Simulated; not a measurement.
# GaSi (quartet): correlated methods under varied settings, part 2 of 2

Gaussian basis; the settings change from run to run.

### 7 BCCD(T) on UHF/cc-pVDZ

in.yaml reads:

```yaml
crystal:
  periodic: [false, false, false]
  atoms:
    - {symbol: Si, position_ang: [0.000000, 0.000000, 0.000000]}
    - {symbol: Ga, position_ang: [0.000000, 0.000000, 2.402100]}
basis:
  gaussian: {orbitals: cc-pVDZ}
magnetization: {spin_polarized: true, initial_magnetization: 3}
correlation: {method: bccd_t, electrons: outside_noble_gas}
output: {forces: true}
```

Launch:

```
> dft run in.yaml --threads 1 --pin off --events-out ev --progress --plain --max-ram 2393MiB
```

The program printed:

```text
Functional definition: HF
  name "HF"
  cite "Fock, Z. Phys. 61, 126 (1930) doi:10.1007/BF01340294"
  parent pbe
  exchange = exact_x
  correlation = 0
509 factors; integrals over basis functions are off by at most 6.8e-4 eV
mean field evaluation 1: about -60193.7488 eV, gradient 4.9e0 eV
mean field evaluation 2: about -60193.8007 eV, gradient 5.0e0 eV
mean field evaluation 4: about -60194.2042 eV, gradient 8.7e-1 eV
mean field evaluation 8: about -60194.2257 eV, gradient 6.6e-3 eV
mean field evaluation 16: about -60194.1508 eV, gradient 2.8e-1 eV
mean field evaluation 32: about -60192.8906 eV, gradient 5.0e0 eV
mean field evaluation 64: about -60191.7832 eV, gradient 1.6e-1 eV
mean field evaluation 96: about -60190.9818 eV, gradient 3.0e0 eV
mean field evaluation 128: about -60190.9939 eV, gradient 9.9e-3 eV
mean field evaluation 160: about -60190.9842 eV, gradient 9.1e-4 eV
mean field -60194.22568113 eV, -2212.0969926699 hartree, gradient 9.4e-6 eV, S^2 3.765475; 8 other end points of the search recorded, 0 dependent functions left out
determinant -60194.22568113 eV, -2212.0969926699 hartree, with singles and doubles -60197.65858395 eV, -2212.2231495216 hartree
determinant -60191.89583417 eV, -2212.0113723733 hartree, with singles and doubles -60194.98333523 eV, -2212.1248359447 hartree
determinant -60191.84693884 eV, -2212.0095755031 hartree, with singles and doubles -60195.10764173 eV, -2212.1294041243 hartree
determinant -60190.99394827 eV, -2211.9782286779 hartree, with singles and doubles -60194.11665767 eV, -2212.0929861316 hartree
determinant -60190.98423659 eV, -2211.9778717803 hartree, with singles and doubles -60194.69857832 eV, -2212.1143713212 hartree
19 core orbitals not correlated: weight in the atoms' cores, before any rotation towards them, 0.999 or more for the frozen orbitals, at most 0.001 for the correlated occupied ones
reference -60194.22568113 eV, -2212.0969926699 hartree; 5, 2 occupied and 21, 24 virtual orbitals, 509 factors
second order -2.66729414 eV of doubles, -0.00000000 eV of singles
cycle   1  -3.42529550 eV  change    7.6e-3 eV  update   1.0e-2
cycle   2  -3.42371856 eV  change    1.6e-3 eV  update   2.9e-3
cycle   3  -3.42199450 eV  change    1.7e-3 eV  update   2.1e-3
cycle   4  -3.42123487 eV  change    7.6e-4 eV  update   1.3e-3
cycle   5  -3.42146829 eV  change   -2.3e-4 eV  update   6.5e-4
cycle   6  -3.42145991 eV  change    8.4e-6 eV  update   1.9e-4
cycle   7  -3.42148089 eV  change   -2.1e-5 eV  update   5.9e-5
cycle   8  -3.42148389 eV  change   -3.0e-6 eV  update   1.9e-5
cycle   9  -3.42148176 eV  change    2.1e-6 eV  update   7.6e-6
cycle  10  -3.42148134 eV  change    4.2e-7 eV  update   2.6e-6
cycle  11  -3.42148139 eV  change   -5.3e-8 eV  update   7.4e-7
perturbative correction -0.15694540 eV, -0.0057676369 hartree
the calculation of the forces begins
Total energy: -60197.80410792 eV, -2212.2284974289 hartree
Atom 0 at     0.000000     0.000000     0.000000 Å, force    -0.000000     0.000000    -0.539429 eV/Å
Atom 1 at     0.000000     0.000000     2.402100 Å, force     0.000000    -0.000000     0.539429 eV/Å
Dipole moment:    -0.000000    -0.000000     0.257696 e Å
```

Wall time 4.1 s (1 thread of Arm Neoverse V2, shared host).

From the report: ⟨S²⟩ of the determinant 3.765 (pure quartet: 3.75); correlation -3.5784 eV; largest double amplitude 0.08.

### 8 CCSDT on UHF/cc-pVDZ

in.yaml, as its differences from that of step 7:

```diff
@@ -8,3 +8,3 @@
 magnetization: {spin_polarized: true, initial_magnetization: 3}
-correlation: {method: bccd_t, electrons: outside_noble_gas}
+correlation: {method: ccsdt, electrons: outside_noble_gas}
 output: {forces: true}
```

Launched as before.

The program printed:

```text
Functional definition: HF
  name "HF"
  cite "Fock, Z. Phys. 61, 126 (1930) doi:10.1007/BF01340294"
  parent pbe
  exchange = exact_x
  correlation = 0
862 factors; integrals over basis functions are off by at most 1.2e-7 eV
mean field evaluation 1: about -60193.7407 eV, gradient 4.9e0 eV
mean field evaluation 2: about -60193.7996 eV, gradient 5.0e0 eV
mean field evaluation 4: about -60194.2040 eV, gradient 8.7e-1 eV
mean field evaluation 8: about -60194.2257 eV, gradient 6.5e-3 eV
mean field evaluation 16: about -60194.1420 eV, gradient 2.8e-1 eV
mean field evaluation 32: about -60192.8799 eV, gradient 5.0e0 eV
mean field evaluation 64: about -60191.7861 eV, gradient 1.5e-1 eV
mean field evaluation 96: about -60191.8470 eV, gradient 4.3e-4 eV
mean field evaluation 128: about -60190.9940 eV, gradient 9.5e-3 eV
mean field -60194.22573559 eV, -2212.0969946715 hartree, gradient 9.3e-6 eV, S^2 3.765475; 7 other end points of the search recorded, 0 dependent functions left out
determinant -60194.22573559 eV, -2212.0969946715 hartree, with singles and doubles -60197.65864067 eV, -2212.2231516061 hartree
determinant -60191.89588853 eV, -2212.0113743709 hartree, with singles and doubles -60194.98329337 eV, -2212.1248344062 hartree
determinant -60191.84700112 eV, -2212.0095777921 hartree, with singles and doubles -60195.10769208 eV, -2212.1294059747 hartree
determinant -60190.98428495 eV, -2211.9778735573 hartree, with singles and doubles -60194.69863833 eV, -2212.1143735264 hartree
19 core orbitals not correlated: weight in the atoms' cores, before any rotation towards them, 0.999 or more for the frozen orbitals, at most 0.001 for the correlated occupied ones
reference -60194.22573559 eV, -2212.0969946715 hartree; 5, 2 occupied and 21, 24 virtual orbitals, 862 factors
second order -2.66729242 eV of doubles, -0.00000000 eV of singles
cycle   1  -3.19155220 eV  change   -5.2e-1 eV  update   8.8e-2
cycle   2  -3.52365191 eV  change   -3.3e-1 eV  update   4.3e-2
cycle   3  -3.60317273 eV  change   -8.0e-2 eV  update   2.4e-2
cycle   4  -3.61243271 eV  change   -9.3e-3 eV  update   1.2e-2
cycle   5  -3.61782161 eV  change   -5.4e-3 eV  update   6.1e-3
cycle   6  -3.61720622 eV  change    6.2e-4 eV  update   3.2e-3
cycle   7  -3.61717691 eV  change    2.9e-5 eV  update   1.1e-3
cycle   8  -3.61820741 eV  change   -1.0e-3 eV  update   5.1e-4
cycle   9  -3.61802632 eV  change    1.8e-4 eV  update   2.2e-4
cycle  10  -3.61780980 eV  change    2.2e-4 eV  update   7.9e-5
cycle  11  -3.61787185 eV  change   -6.2e-5 eV  update   3.0e-5
cycle  12  -3.61790999 eV  change   -3.8e-5 eV  update   1.4e-5
cycle  13  -3.61791603 eV  change   -6.0e-6 eV  update   4.2e-6
cycle  14  -3.61791324 eV  change    2.8e-6 eV  update   2.1e-6
cycle  15  -3.61791072 eV  change    2.5e-6 eV  update   8.6e-7
cycle  16  -3.61791092 eV  change   -2.0e-7 eV  update   3.5e-7
the calculation of the forces begins
Total energy: -60197.84364652 eV, -2212.2299504456 hartree
Atom 0 at     0.000000     0.000000     0.000000 Å, force    -0.000000    -0.000000    -0.552908 eV/Å
Atom 1 at     0.000000     0.000000     2.402100 Å, force     0.000000    -0.000000     0.552908 eV/Å
Dipole moment:    -0.000000     0.000000     0.249765 e Å
```

Wall time 12 s (1 thread of Arm Neoverse V2, shared host).

From the report: ⟨S²⟩ of the determinant 3.765 (pure quartet: 3.75); correlation -3.6179 eV; T1 0.032; largest double amplitude 0.09.

### 9 NEVPT2(3,4)/cc-pVDZ

in.yaml reads:

```yaml
crystal:
  periodic: [false, false, false]
  atoms:
    - {symbol: Si, position_ang: [0.000000, 0.000000, 0.000000]}
    - {symbol: Ga, position_ang: [0.000000, 0.000000, 2.402100]}
basis:
  gaussian: {orbitals: cc-pVDZ, fitting: {mean_field: def2-universal-jkfit}}
magnetization: {spin_polarized: false, initial_magnetization: 3}
correlation: {method: sc_nevpt2, electrons: outside_noble_gas, active_space: {window: {electrons: 3, orbitals: 4}}}
```

Same command.

The program printed:

```text
Functional definition: HF
  name "HF"
  cite "Fock, Z. Phys. 61, 126 (1930) doi:10.1007/BF01340294"
  parent pbe
  exchange = exact_x
  correlation = 0
394 factors; integrals over basis functions are off by at most 5.7e-2 eV
mean field evaluation 1: about -60193.8524 eV, gradient 4.1e0 eV
mean field evaluation 2: about -60194.0822 eV, gradient 1.8e0 eV
mean field evaluation 4: about -60194.1389 eV, gradient 3.0e-1 eV
mean field evaluation 8: about -60194.1466 eV, gradient 1.6e-6 eV
mean field evaluation 16: about -60194.1458 eV, gradient 1.8e-1 eV
mean field -60194.14657634 eV, -2212.0940856226 hartree, gradient 1.6e-6 eV, S^2 3.750000; 2 other end points of the search recorded, 0 dependent functions left out
reference -60194.14657634 eV, -2212.0940856226 hartree; 24, 21 occupied and 21, 24 virtual orbitals, 394 factors
state -60194.14657634 eV, -2212.0940856226 hartree
state -60194.14657634 eV, -2212.0940856226 hartree; corrected -60196.96679129 eV, -2212.1977266102 hartree
WARN: 1 active orbitals are nearly empty or full. The corrections depend on them more than the energy does, and are more stable in an active space without them
Total energy: -60196.96679129 eV, -2212.1977266102 hartree
```

Run time: 0.93 s. Hardware: 1 thread of Arm Neoverse V2, shared host.

From the report: 2 determinants; active occupations 1.00, 1.00, 1.00, 0.00. The report marks this result as in doubt.

### 10 CASCI(3,4)/cc-pVDZ

in.yaml reads:

```yaml
crystal:
  periodic: [false, false, false]
  atoms:
    - {symbol: Si, position_ang: [0.000000, 0.000000, 0.000000]}
    - {symbol: Ga, position_ang: [0.000000, 0.000000, 2.402100]}
basis:
  gaussian: {orbitals: cc-pVDZ, point_charges: [{charge: -1.00, position_ang: [3.779, 0.737, 0.797]}]}
magnetization: {spin_polarized: false, initial_magnetization: 3}
correlation: {active_space: {window: {electrons: 3, orbitals: 4}, fixed_orbitals: true}}
output: {forces: true}
```

Same command.

The program printed:

```text
Functional definition: HF
  name "HF"
  cite "Fock, Z. Phys. 61, 126 (1930) doi:10.1007/BF01340294"
  parent pbe
  exchange = exact_x
  correlation = 0
509 factors; integrals over basis functions are off by at most 6.8e-4 eV
mean field evaluation 1: about -60193.9282 eV, gradient 4.2e0 eV
mean field evaluation 2: about -60193.9735 eV, gradient 4.4e0 eV
mean field evaluation 4: about -60194.2869 eV, gradient 9.2e-1 eV
mean field evaluation 8: about -60194.3121 eV, gradient 2.3e-1 eV
mean field evaluation 16: about -60194.3181 eV, gradient 1.4e-6 eV
mean field -60194.31808733 eV, -2212.1003885352 hartree, gradient 4.2e-6 eV, S^2 3.750000; 2 other end points of the search recorded, 0 dependent functions left out
reference -60194.31808733 eV, -2212.1003885352 hartree; 24, 21 occupied and 21, 24 virtual orbitals, 509 factors
state -60194.31808733 eV, -2212.1003885352 hartree
the calculation of the forces begins
Total energy: -60194.31808733 eV, -2212.1003885352 hartree
Atom 0 at     0.000000     0.000000     0.000000 Å, force    -0.102471    -0.019984    -0.605250 eV/Å
Atom 1 at     0.000000     0.000000     2.402100 Å, force     0.248751     0.048513     0.477984 eV/Å
Dipole moment:     0.356790     0.069583     0.239524 e Å
```

It took 0.99 s on 1 thread of Arm Neoverse V2, shared host.

From the report: 4 determinants; active occupations 1.00, 1.00, 1.00, 0.00. With so small a space the active step adds no correlation: the energy is the mean field's.

### 11 All runs side by side

Where basis and cores are those of an earlier FCI/cc-pVDZ run (-60197.8507 eV), and the state is the same kind, the miss against it is given. † marks a result that the program doubts.

| level | correlated | functions | energy (eV) | from FCI (meV) | time |
| --- | --- | --- | --- | --- | --- |
| CASSCF(3,4)/6-31G (mean of several states, beside a point charge) |  | 42 | -60184.5891 |  | 1.4 s |
| NEVPT2(5,5)/cc-pVDZ | valence | 45 | -60197.4135 |  | 2.6 s |
| MP2 on UHF/cc-pVDZ | all | 45 | -60197.7414 |  | 0.9 s |
| MP2 on ROHF/def2-SVPD | valence | 62 | -60192.5451 |  | 2.5 s |
| CCSD on ROHF/cc-pVDZ | valence | 45 | -60198.1428 |  | 0.99 s |
| BCCD(T) on UHF/cc-pVDZ | outside noble gas | 45 | -60197.8041 | 46.6 | 4.1 s |
| CCSDT on UHF/cc-pVDZ | outside noble gas | 45 | -60197.8436 | 7.0 | 12 s |
| NEVPT2(3,4)/cc-pVDZ † | outside noble gas | 45 | -60196.9668 | 883.9 | 0.93 s |
| CASCI(3,4)/cc-pVDZ (beside a point charge) |  | 45 | -60194.3181 |  | 0.99 s |

### 12 Outcome

The summary covers parts 1 to 2.

| quantity | value |
| --- | --- |
| runs | 9 |
| quickest | MP2 on UHF/cc-pVDZ, 0.9 s |
| slowest | CCSDT on UHF/cc-pVDZ, 12 s |

In words: Total energies in different bases, with other cores or another treatment of relativity can't be set against each other. CCSDT on UHF/cc-pVDZ took 13 times as long as MP2 on UHF/cc-pVDZ; the jobs differ in more than the method. Among the correlated runs with a miss given, it spans +7 to +884 meV.
